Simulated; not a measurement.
# TaHBr2: one candidate of a structure search, part 2 of 3

Where does this trial cell of TaHBr2 go when cell and atoms are let free?

DFT PBE, scalar-relativistic, plane waves, PAW. The steps go on from the part before.

### 4 A loose first relaxation

input.yaml

```yaml
crystal:
  lattice:
    - [2.18093733, 1.25916476, 7.1115033]
    - [-2.18093733, 1.25916476, 7.1115033]
    - [0.0, -2.51832951, 7.1115033]
  atoms:
    - { symbol: Ta, position: [0.125265, 0.125265, 0.125265], spin: 1.0 }
    - { symbol: H, position: [0.62469101, 0.62469101, 0.62469101] }
    - { symbol: Br, position: [0.00491101, 0.00491101, 0.00491101] }
    - { symbol: Br, position: [0.49513298, 0.49513298, 0.49513298] }
basis:
  ecutwfc: 420
kpoints:
  mp_grid: { grid: [6, 6, 6] }
hamiltonian:
  xc: pbe
scf:
  occupations: { method: gaussian, width: 0.1 }
  lower_state_search: "off"
output:
  forces: true
  stress: true
  eigenvalues: true
  populations: true
magnetization:
  spin_polarized: true
relax:
  adjacent_minimum: "off"
  f_tol: 0.04
  max_steps: 70
  cell: { stress_tol: 0.4 }
```

Started as:

```console
$ dft run input.yaml --threads 1 --pin off --max-ram 2560MiB --backend cpu --events-out ev --progress --plain --runs-dir out
```

Standard output:

```text
Warning: RAYON_NUM_THREADS=1 ignored (pool sized by the plan → 1); use --threads N
basis.fft_grid_basis auto: the FFT boxes are laid along the combinations [[1, 0, -1], [0, 1, -1], [0, 0, 1]] of the cell's own vectors, 4.362, 4.362 and 7.544 Å long. The dense box has 30×30×54 points. Along the cell's own vectors, as sized, it would have 54×54×54, 3.24 times as many. Of the 6 symmetry operations that the crystal satisfies within crystal.symmetry.tolerance (time reversal apart; of a slab, those that keep its plane) the dense box along the cell's own vectors carries 6, and the one as laid loses 4 of those. basis.fft_grid_basis: typed keeps the cell's own vectors: state it where this run's energies or levels are differenced outside the engine with another run's, or held beside a run that keeps those vectors.
Engine: dft, aarch64-unknown-linux-gnu
Pseudopotentials: kind: paw
Pseudopotential: Ta, paw, valence charge 13, recommended cutoff 420 eV (normal), Ta.paw
Pseudopotential: H, paw, valence charge 1, recommended cutoff 420 eV (normal), H.paw
Pseudopotential: Br, paw, valence charge 7, recommended cutoff 420 eV (normal), Br.paw
Functional definition: PBE
  parameter kappa = 0.804
  parameter beta = 0.06672455060314922
  exchange = pbe_x(kappa = kappa, mu = beta*pi^2/3)
  correlation = pbe_c(beta = beta)
Crystal: 4 atoms, lattice volume = 117.176 Å³
Basis set: ecut = 420 eV, 2297 PW (Γ), FFT grids on a1−a3, a2−a3, a3, exchange–correlation on 60×60×108 points (8 copies of the dense FFT grid, shifted against one another)
Bands: 19, of which v1, the nominal top of the filled ones, is band 14 counted from 1 (13 counted from 0)
Symmetry: 6 space group operations
Space group: R3m (ITA 160), of the structure as read, at distance tolerance 4.9e-5 Å
Magnetic group: BNS 160.65 (UNI 1295), of the structure as read, at distance tolerance 4.9e-5 Å
k-points: 32 of 216 (time reversal used)
Non-local potential: Ta, projectors of the file, l = 0: 3, l = 1: 2, l = 2: 2, l = 3: 1
Non-local potential: H, projectors of the file, l = 0: 2, l = 1: 1
Non-local potential: Br, projectors of the file, l = 0: 2, l = 1: 2, l = 2: 2
PAW form: soft (Blöchl's): semilocal exchange-correlation on the pseudo side does not see the compensation charge
PAW one-centre angular grid: Ta, 590 points (default); XC on 64 Gauss nodes
PAW one-centre angular grid: H, 110 points (default); XC on 64 Gauss nodes
PAW one-centre angular grid: Br, 110 points (default); XC on 64 Gauss nodes
Starting moments: Σ|m| = 1 μB on 1 of 4 sites
Initial wavefunctions: pseudopotential atomic-orbital guess
Functional: x = pbe(κ = 0.804, μ = 0.2195149727645171), c = pbe(β = 0.06672455060314922)
SCF iter   1: F=—  HF=-15514.944813 eV  |F-HF|=—  |Δ(HF+E_count)|=         —  Δρ=5.57e-2 (↑4.33e-2 ↓5.57e-2)  dr2=3.89e1  dr2_m=1.33e-1  M=0.748 μB ∫|m|=0.780 μB  β_m=0.30  ethr=3.10e-3  ⟨swp⟩=6.0  Hψ=6335  notcnv=0
preconditioner: auto → Kerker (q_TF=auto, 2.149 Å⁻¹)  [metal: Δε(μ)=0.005 eV  Ē_g=6.703 eV  σ=0.100 eV  W_gap=0.03  n_scr=22 (ndim 8)  ℏωp=15.3 eV  f_vac=0.054  D(μ)=5.73/eV (n_scr^D=48)]
spin=Collinear: Kerker preconditioning applied to the charge; magnetization (m = ρ↑ − ρ↓) channel mixes plain (no charge-response kernel on spin).
SCF iter   2: F=—  HF=-15511.256436 eV  |F-HF|=—  |Δ(HF+E_count)|=    3.69e0  Δρ=1.91e-2 (↑1.50e-2 ↓1.91e-2)  dr2=2.21e0  dr2_m=7.69e-2  M=0.772 μB ∫|m|=0.865 μB  β_m=0.30  ethr=3.10e-3  ⟨swp⟩=3.0  Hψ=3140  notcnv=0  defer=13
SCF iter   3: F=—  HF=-15510.924342 eV  |F-HF|=—  |Δ(HF+E_count)|=   3.32e-1  Δρ=1.17e-2 (↑9.38e-3 ↓1.17e-2)  dr2=8.08e-1  dr2_m=4.18e-2  M=0.774 μB ∫|m|=0.907 μB  β_m=1.00  ethr=3.10e-3  ⟨swp⟩=1.8  Hψ=1797  notcnv=0  defer=5
SCF iter   4: F=—  HF=-15510.776392 eV  |F-HF|=—  |Δ(HF+E_count)|=   1.48e-1  Δρ=5.25e-3 (↑5.25e-3 ↓3.54e-3)  dr2=1.84e-1  dr2_m=8.81e-3  M=0.823 μB ∫|m|=1.118 μB  β_m=1.00  ethr=2.89e-3  ⟨swp⟩=2.2  Hψ=1874  notcnv=0  defer=3
SCF iter   5: F=—  HF=-15510.793258 eV  |F-HF|=—  |Δ(HF+E_count)|=   1.69e-2  Δρ=7.49e-3 (↑1.58e-3 ↓7.49e-3)  dr2=1.78e-1  dr2_m=1.27e-2  M=0.832 μB ∫|m|=1.388 μB  β_m=1.00  ethr=6.55e-4  ⟨swp⟩=2.7  Hψ=2421  notcnv=0  defer=12
SCF iter   6: F=—  HF=-15510.821027 eV  |F-HF|=—  |Δ(HF+E_count)|=   2.78e-2  Δρ=6.04e-3 (↑6.04e-3 ↓4.11e-3)  dr2=3.02e-2  dr2_m=2.55e-2  M=0.838 μB ∫|m|=1.725 μB  β_m=1.00  ethr=6.37e-4  ⟨swp⟩=1.5  Hψ=1335  notcnv=0  defer=12
SCF iter   7: F=—  HF=-15510.889932 eV  |F-HF|=—  |Δ(HF+E_count)|=   6.89e-2  Δρ=5.16e-3 (↑5.16e-3 ↓4.41e-3)  dr2=1.90e-2  dr2_m=2.26e-2  M=0.864 μB ∫|m|=2.074 μB  β_m=1.00  ethr=1.08e-4  ⟨swp⟩=2.0  Hψ=1801  notcnv=0  defer=12
SCF iter   8: F=—  HF=-15510.948145 eV  |F-HF|=—  |Δ(HF+E_count)|=   5.82e-2  Δρ=3.64e-3 (↑2.95e-3 ↓3.64e-3)  dr2=5.70e-3  dr2_m=1.10e-2  M=0.929 μB ∫|m|=2.336 μB  β_m=1.00  ethr=6.80e-5  ⟨swp⟩=2.3  Hψ=2455  notcnv=0  defer=18
SCF iter   9: F=—  HF=-15510.980572 eV  |F-HF|=—  |Δ(HF+E_count)|=   3.24e-2  Δρ=2.57e-3 (↑2.57e-3 ↓1.97e-3)  dr2=9.04e-3  dr2_m=4.85e-3  M=1.015 μB ∫|m|=2.528 μB  β_m=1.00  ethr=2.04e-5  ⟨swp⟩=2.3  Hψ=1968  notcnv=0  defer=22
SCF iter  10: F=—  HF=-15510.995280 eV  |F-HF|=—  |Δ(HF+E_count)|=   1.47e-2  Δρ=1.59e-3 (↑1.59e-3 ↓1.12e-3)  dr2=3.62e-3  dr2_m=1.60e-3  M=1.079 μB ∫|m|=2.645 μB  β_m=1.00  ethr=2.04e-5  ⟨swp⟩=2.0  Hψ=1870  notcnv=0  defer=22
SCF iter  11: F=—  HF=-15511.002531 eV  |F-HF|=—  |Δ(HF+E_count)|=   7.25e-3  Δρ=1.04e-3 (↑1.04e-3 ↓5.96e-4)  dr2=2.36e-3  dr2_m=5.55e-4  M=1.122 μB ∫|m|=2.715 μB  β_m=0.30  ethr=1.29e-5  ⟨swp⟩=2.2  Hψ=1926  notcnv=0  defer=29
Mixer restart at iter 11: flushing history
spin-set hold released at iteration 11 (site moments contracting): the magnetisation degrees of freedom join the quasi-Newton model from the next iteration; the mixer history was flushed
SCF iter  12: F=—  HF=-15511.006041 eV  |F-HF|=—  |Δ(HF+E_count)|=   3.51e-3  Δρ=8.09e-4 (↑8.09e-4 ↓5.76e-4)  dr2=1.39e-3  dr2_m=4.10e-4  M=1.130 μB ∫|m|=2.727 μB  β_m=0.65  ethr=8.42e-6  ⟨swp⟩=1.5  Hψ=1222  notcnv=0  defer=29
SCF iter  13: F=—  HF=-15511.010406 eV  |F-HF|=—  |Δ(HF+E_count)|=   4.37e-3  Δρ=3.32e-4 (↑3.32e-4 ↓2.69e-4)  dr2=3.49e-4  dr2_m=7.60e-5  M=1.157 μB ∫|m|=2.774 μB  β_m=0.82  ethr=4.96e-6  ⟨swp⟩=2.2  Hψ=1825  notcnv=0  defer=29
SCF iter  14: F=—  HF=-15511.010711 eV  |F-HF|=—  |Δ(HF+E_count)|=   3.05e-4  Δρ=1.02e-4 (↑1.02e-4 ↓9.91e-5)  dr2=7.40e-5  dr2_m=5.84e-6  M=1.169 μB ∫|m|=2.796 μB  β_m=0.91  ethr=1.25e-6  ⟨swp⟩=2.0  Hψ=1698  notcnv=0  defer=29
SCF iter  15: F=—  HF=-15511.010752 eV  |F-HF|=—  |Δ(HF+E_count)|=   4.07e-5  Δρ=3.63e-5 (↑3.63e-5 ↓2.72e-5)  dr2=6.42e-6  dr2_m=5.78e-7  M=1.176 μB ∫|m|=2.806 μB  β_m=0.96  ethr=2.64e-7  ⟨swp⟩=2.0  Hψ=1715  notcnv=0  defer=29
SCF iter  16: F=—  HF=-15511.010757 eV  |F-HF|=—  |Δ(HF+E_count)|=   4.94e-6  Δρ=9.85e-6 (↑9.85e-6 ↓9.33e-6)  dr2=1.51e-6  dr2_m=2.00e-8  M=1.175 μB ∫|m|=2.805 μB  β_m=0.98  ethr=2.29e-8  ⟨swp⟩=2.0  Hψ=1672  notcnv=0  defer=29
SCF iter  17: F=—  HF=-15511.010757 eV  |F-HF|=—  |Δ(HF+E_count)|=   8.71e-7  Δρ=4.90e-6 (↑4.90e-6 ↓4.16e-6)  dr2=3.18e-7  dr2_m=4.37e-9  M=1.175 μB ∫|m|=2.805 μB  β_m=0.99  ethr=5.39e-9  ⟨swp⟩=2.0  Hψ=1606  notcnv=0  defer=29
iter 18 did not close the SCF: its close was put off until two iterations running show no level that it waits for move by more than its bar (scf_convergence_deferred on its scf_iter line)
SCF iter  18: F=-15511.010758 eV  HF=-15511.010758 eV  |F-HF|=1.36e-10  |Δ(HF+E_count)|=   2.04e-7  Δρ=1.52e-6 (↑1.52e-6 ↓1.35e-6)  dr2=3.70e-8  dr2_m=2.47e-10  M=1.175 μB ∫|m|=2.804 μB  β_m=0.99  ethr=3.57e-10  ⟨swp⟩=8.5  Hψ=5733  notcnv=0
iter 19 did not close the SCF: its close was put off until two iterations running show no level that it waits for move by more than its bar (scf_convergence_deferred on its scf_iter line)
SCF iter  19: F=-15511.010758 eV  HF=-15511.010758 eV  |F-HF|=1.72e-9  |Δ(HF+E_count)|=   1.63e-8  Δρ=6.09e-7 (↑6.09e-7 ↓5.57e-7)  dr2=3.37e-9  dr2_m=8.12e-11  M=1.175 μB ∫|m|=2.804 μB  β_m=1.00  ethr=1.32e-10  ⟨swp⟩=2.0  Hψ=3611  notcnv=0
SCF iter  20: F=-15511.010758 eV  HF=-15511.010758 eV  |F-HF|=3.51e-10  |Δ(HF+E_count)|=   2.64e-9  Δρ=1.86e-7 (↑1.86e-7 ↓1.68e-7)  dr2=3.46e-10  dr2_m=2.29e-12  M=1.175 μB ∫|m|=2.804 μB  ethr=1.20e-11  ⟨swp⟩=1.2  Hψ=3172  notcnv=0
SCF 1 converged in 20 iterations: F = -15511.010758 eV  dr2 = 3.46e-10
relax step   1: F+E_penalty+E_count = -15511.01075763 eV  Δ(F+E_penalty+E_count) = +0.000e0 eV  max|allowed force component| = 1.360e0 eV/Å  Δτ_max = 0.0000 Å  P = -3.376 GPa  Ω = 117.176 Å³  (20 SCF iters, dr2 threshold 1.00e-7 eV, accepted)
[... from here on, the SCF cycles and remarks between the steps are left out ...]
relax step   2: F+E_penalty+E_count = -15511.18198829 eV  Δ(F+E_penalty+E_count) = -1.712e-1 eV  max|allowed force component| = 1.652e0 eV/Å  Δτ_max = 0.1806 Å  P = +1.411 GPa  Ω = 108.415 Å³  energy of the carried Pulay correction = +1.633e-3 eV  (13 SCF iters, dr2 threshold 4.00e-7 eV, accepted)
relax step   3: F+E_penalty+E_count = -15511.36127996 eV  Δ(F+E_penalty+E_count) = -1.793e-1 eV  max|allowed force component| = 5.137e-1 eV/Å  Δτ_max = 0.1143 Å  P = -1.155 GPa  Ω = 106.393 Å³  energy of the carried Pulay correction = +2.028e-3 eV  (10 SCF iters, dr2 threshold 4.00e-7 eV, accepted)
relax step   4: F+E_penalty+E_count = -15511.87483079 eV  Δ(F+E_penalty+E_count) = -5.136e-1 eV  max|allowed force component| = 1.288e0 eV/Å  Δτ_max = 0.1951 Å  P = -3.599 GPa  Ω = 98.831 Å³  energy of the carried Pulay correction = +3.572e-3 eV  (12 SCF iters, dr2 threshold 4.00e-7 eV, accepted)
relax step   5: F+E_penalty+E_count = -15512.58137951 eV  Δ(F+E_penalty+E_count) = -7.065e-1 eV  max|allowed force component| = 2.448e-1 eV/Å  Δτ_max = 0.1951 Å  P = -5.770 GPa  Ω = 90.634 Å³  energy of the carried Pulay correction = +5.373e-3 eV  (16 SCF iters, dr2 threshold 4.00e-7 eV, accepted)
relax step   6: F+E_penalty+E_count = -15513.11157242 eV  Δ(F+E_penalty+E_count) = -5.302e-1 eV  max|allowed force component| = 7.208e-1 eV/Å  Δτ_max = 0.0909 Å  P = -4.017 GPa  Ω = 81.026 Å³  energy of the carried Pulay correction = +7.674e-3 eV  (14 SCF iters, dr2 threshold 4.00e-7 eV, accepted)
relax step   7: F+E_penalty+E_count = -15513.44634468 eV  Δ(F+E_penalty+E_count) = -3.348e-1 eV  max|allowed force component| = 8.035e-1 eV/Å  Δτ_max = 0.1277 Å  P = +0.626 GPa  Ω = 72.124 Å³  energy of the carried Pulay correction = +1.001e-2 eV  (14 SCF iters, dr2 threshold 4.00e-7 eV, accepted)
relax step   8: F+E_penalty+E_count = -15513.52265760 eV  Δ(F+E_penalty+E_count) = -7.631e-2 eV  max|allowed force component| = 8.603e-1 eV/Å  Δτ_max = 0.1949 Å  P = +2.558 GPa  Ω = 71.126 Å³  energy of the carried Pulay correction = +1.029e-2 eV  (8 SCF iters, dr2 threshold 4.00e-7 eV, accepted)
relax step   9: F+E_penalty+E_count = -15513.59258985 eV  Δ(F+E_penalty+E_count) = -6.993e-2 eV  max|allowed force component| = 6.474e-2 eV/Å  Δτ_max = 0.1183 Å  P = +0.786 GPa  Ω = 75.037 Å³  energy of the carried Pulay correction = +9.224e-3 eV  (11 SCF iters, dr2 threshold 4.00e-7 eV, accepted)
relax step  10: F+E_penalty+E_count = -15513.59942739 eV  Δ(F+E_penalty+E_count) = -6.838e-3 eV  max|allowed force component| = 1.040e-1 eV/Å  Δτ_max = 0.0369 Å  P = -0.324 GPa  Ω = 77.178 Å³  energy of the carried Pulay correction = +8.659e-3 eV  (11 SCF iters, dr2 threshold 4.00e-7 eV, accepted)
relax step  11: F+E_penalty+E_count = -15513.60237637 eV  Δ(F+E_penalty+E_count) = -2.949e-3 eV  max|allowed force component| = 5.697e-2 eV/Å  Δτ_max = 0.0465 Å  P = +0.252 GPa  Ω = 78.132 Å³  energy of the carried Pulay correction = +8.411e-3 eV  (8 SCF iters, dr2 threshold 4.00e-7 eV, accepted)
relax step  12: F+E_penalty+E_count = -15513.60311378 eV  Δ(F+E_penalty+E_count) = -7.374e-4 eV  max|allowed force component| = 2.467e-2 eV/Å  Δτ_max = 0.0264 Å  P = -0.014 GPa  Ω = 78.827 Å³  energy of the carried Pulay correction = +8.232e-3 eV  (7 SCF iters, dr2 threshold 4.00e-7 eV, accepted)
relax step  13: F+E_penalty+E_count = -15513.60507528 eV  Δ(F+E_penalty+E_count) = -1.961e-3 eV  max|allowed force component| = 2.468e-2 eV/Å  Δτ_max = 0.0000 Å  P = +0.027 GPa  Ω = 78.827 Å³  stress off target by 1.70e-1 GPa  SCF on the basis re-selected at this cell (its energy is not comparable with the rows above)  (5 SCF iters)
basis re-selected at this cell: Δ(F+E_penalty+E_count) = -1.961e-3 eV, ΔP = +0.041 GPa vs the last step (what re-selecting the basis moved, of the pressure what is left beyond the Pulay correction that the steps carried, after the strain that the cell walked since its last selection, with what the two solves' SCF thresholds leave and, on support functions, any second-order correction that the steps lacked; it is no measure of the basis error at this ecutwfc). The dense FFT grid was sized anew with the basis: this SCF ran on 24×24×60 points, the steps before it on 30×30×54, so part of this shift can come from that change (see relax.cell in the input reference). This SCF's stress stands 1.70e-1 GPa from its target on what of the cell is left free (relax.cell.stress_tol is 4.00e-1 GPa) and its largest allowed force component is 2.47e-2 eV/Å (relax.f_tol is 4.00e-2 eV/Å): within both
SCF converged after 5 iterations
Magnetization: 0.0000 μB (14.0000 up, 14.0000 down)
Absolute magnetization: 0.0000 μB (∫|ρ↑−ρ↓|, with the PAW one-centre terms)
Spin contamination: 0.0000 ħ² per cell (⟨S²⟩ above its minimum at these occupations)
Per-site moments (μB) at R_I (Å): [(8.839808161740664e-8, 1.0473252973814418), (3.119087190790454e-8, 0.8102962807628016), (-1.1991280387694694e-8, 0.8102962807628016), (-8.33055548728977e-8, 1.091530678027361)]
Free energy (F): -15513.605075 eV
Harris-Foulkes:  -15513.605075 eV  (|F-HF|=3.04e-9)
Internal energy: -15513.605073 eV  (E = F + TS)
E sigma→0 (E₀):  -15513.605074 eV
Entropy (-TS):   -0.000002 eV (-0.000 meV/atom)
Fermi energy:    9.320456 eV
--- Per-component energies (eV) ---
  E_band       = -236.169590
  E_kinetic    = 644.353627
  E_local      = -1990.181604  (includes V_loc(G=0)·N_el)
  E_nonlocal   = 155.845403
  E_hartree    = 755.515154
  E_xc         = -754.566220
  E_vxc        = -420.712892  (∫ρ·V_xc dr)
  E_paw        = -12890.309676  (= ΣΔE_a)
  E_vpaw       = -136.504490  (= ΣTr[D̂ρ^β])
  E_aug_tail   = -0.000744  (compensation charges beyond the density's cutoff)
  E_ewald      = -1434.261014
  E_smearing   = -0.000002  (= −TS)
  E_closure    = -0.000000  (closes the sum)
  Σ components = -15513.605075   (vs F -15513.605075, Δ=0.00e0)
--- Forces (eV/Å), atoms counted from 1 ---
  atom   1  Ta     0.00000000     0.00000000     0.02122030
  atom   2  H      0.00000000    -0.00000000    -0.01865647
  atom   3  Br     0.00000000     0.00000000     0.02210658
  atom   4  Br     0.00000000    -0.00000000    -0.02468302
  max |Σ_I F_I| component: 1.26e-5 eV/Å
--- Stress (GPa, compression-positive) ---
       -0.044484       0.000000       0.000000
        0.000000      -0.044484       0.000000
        0.000000       0.000000       0.169527
  P = ⅓ Tr σ = 0.0269 GPa (0.269 kbar)
--- Band table (eV; the first three rows and the last of 64) ---
  k-point 0 ↑: bands = ["-59.4691", "-26.2653", "-25.6686", "-25.6686", "-9.2356", "-8.9436", "1.2550", "2.7581", "5.6073", "5.6073", "6.5021", "6.5021", "6.5845", "8.9766", "9.7088", "9.7088", "10.8145", "11.1309", "11.1309"]
  k-point 1 ↑: bands = ["-59.4655", "-26.2528", "-25.7426", "-25.6862", "-8.9575", "-8.7035", "1.6458", "2.8524", "4.0191", "4.4406", "5.3211", "6.1697", "7.1009", "9.0118", "10.0141", "10.1214", "10.8708", "11.3144", "11.6495"]
  k-point 2 ↑: bands = ["-59.4582", "-26.2274", "-25.8878", "-25.7210", "-8.3324", "-8.1197", "1.1996", "1.9758", "2.7959", "3.5986", "4.7831", "5.6092", "7.2314", "8.4391", "10.2750", "10.9182", "11.0947", "11.7627", "12.2397"]
  k-point 31 ↓: bands = ["-59.4691", "-26.2653", "-25.6686", "-25.6686", "-9.1886", "-8.9957", "1.6315", "2.2539", "5.6037", "5.6037", "6.5083", "6.5083", "6.7042", "8.8919", "9.7113", "9.7113", "11.1177", "11.1177", "11.4821"]
--- Relaxed structure (12 steps of the walk, 12 accepted, 1 SCFs on fresh bases) ---
  F+E_penalty+E_count = -15513.60507528 eV   max|allowed force component| = 2.468e-2 eV/Å   (the final SCF, on the basis selected at the relaxed cell)
  cell:  # Å, volume = 78.8271 Å³
    - [1.6477681982870707, 0.9513394148073199, 8.380942224889028]
    - [-1.6477681982870707, 0.9513394148073199, 8.380942224889028]
    - [5.4236411834140764e-18, -1.9026788237221135, 8.380942225557902]
  atoms:
    - { symbol: Ta, position: [0.09956155398606036, 0.09956155398606036, 0.09956155398606036] }
    - { symbol: H, position: [0.6458226079266327, 0.6458226079266327, 0.6458226079266328] }
    - { symbol: Br, position: [-0.0014203463658609562, -0.001420346365860954, -0.0014203463658609592] }
    - { symbol: Br, position: [0.5060361844531682, 0.5060361844531682, 0.5060361844531683] }
--- Löwdin populations: 4 sites ---
  site symbol       q [e]    m [muB]
     0     Ta     12.8678     0.0000
     1      H      0.9831     0.0000
     2     Br      6.8390    -0.0000
     3     Br      7.0069    -0.0000
  spilling = 0.010830 (of n_electrons = 28.000000)
```

It took 4.5 min on 1 thread of Arm Neoverse V1, shared host; peak memory 0.49 GiB.

Step by step:

| step | E - E(step 1) (eV/cell) | largest force component (eV/Å) | pressure (GPa) | volume (Å³) |
| --- | --- | --- | --- | --- |
| 1 | 0.0000 | 1.3603 | -3.38 | 117.18 |
| 2 | -0.1712 | 1.6518 | 1.41 | 108.42 |
| 3 | -0.3505 | 0.5137 | -1.16 | 106.39 |
| 4 | -0.8641 | 1.2883 | -3.60 | 98.83 |
| 5 | -1.5706 | 0.2448 | -5.77 | 90.63 |
| 6 | -2.1008 | 0.7208 | -4.02 | 81.03 |
| 7 | -2.4356 | 0.8035 | 0.63 | 72.12 |
| 8 | -2.5119 | 0.8603 | 2.56 | 71.13 |
| 9 | -2.5818 | 0.0647 | 0.79 | 75.04 |
| 10 | -2.5887 | 0.1040 | -0.32 | 77.18 |
| 11 | -2.5916 | 0.0570 | 0.25 | 78.13 |
| 12 | -2.5924 | 0.0247 | -0.01 | 78.83 |
| 13 | -2.5943 | 0.0247 | 0.03 | 78.83 |

Step 1 is the start. Step 13 repeats the geometry before it on a plane-wave basis chosen anew for that cell, so its energy need not be comparable with the rows above.

Lengths and angles in the start's conventional setting:

|  | before | after | change |
| --- | --- | --- | --- |
| a (Å) | 4.362 | 3.296 | -24.4 % |
| b (Å) | 4.362 | 3.296 | -24.4 % |
| c (Å) | 21.335 | 25.143 | +17.9 % |
| volume (Å³/atom) | 29.29 | 19.71 | -32.7 % |
| shortest distance (Å) | 2.568 | 1.964 | -23.5 % |
| space group (0.01 Å) | R3m | R3m | same |

The run keeps the 6 symmetry operations of the start, so it could not have lowered the symmetry.

By site:

```csv
atom,Löwdin electrons
Ta1,12.87
H2,0.98
Br3,6.84
Br4,7.01
```

The Löwdin counts miss 0.30 of the 28 electrons, which the atomic orbitals do not span, so they are no charges.

(Continued in part 3 of 3.)
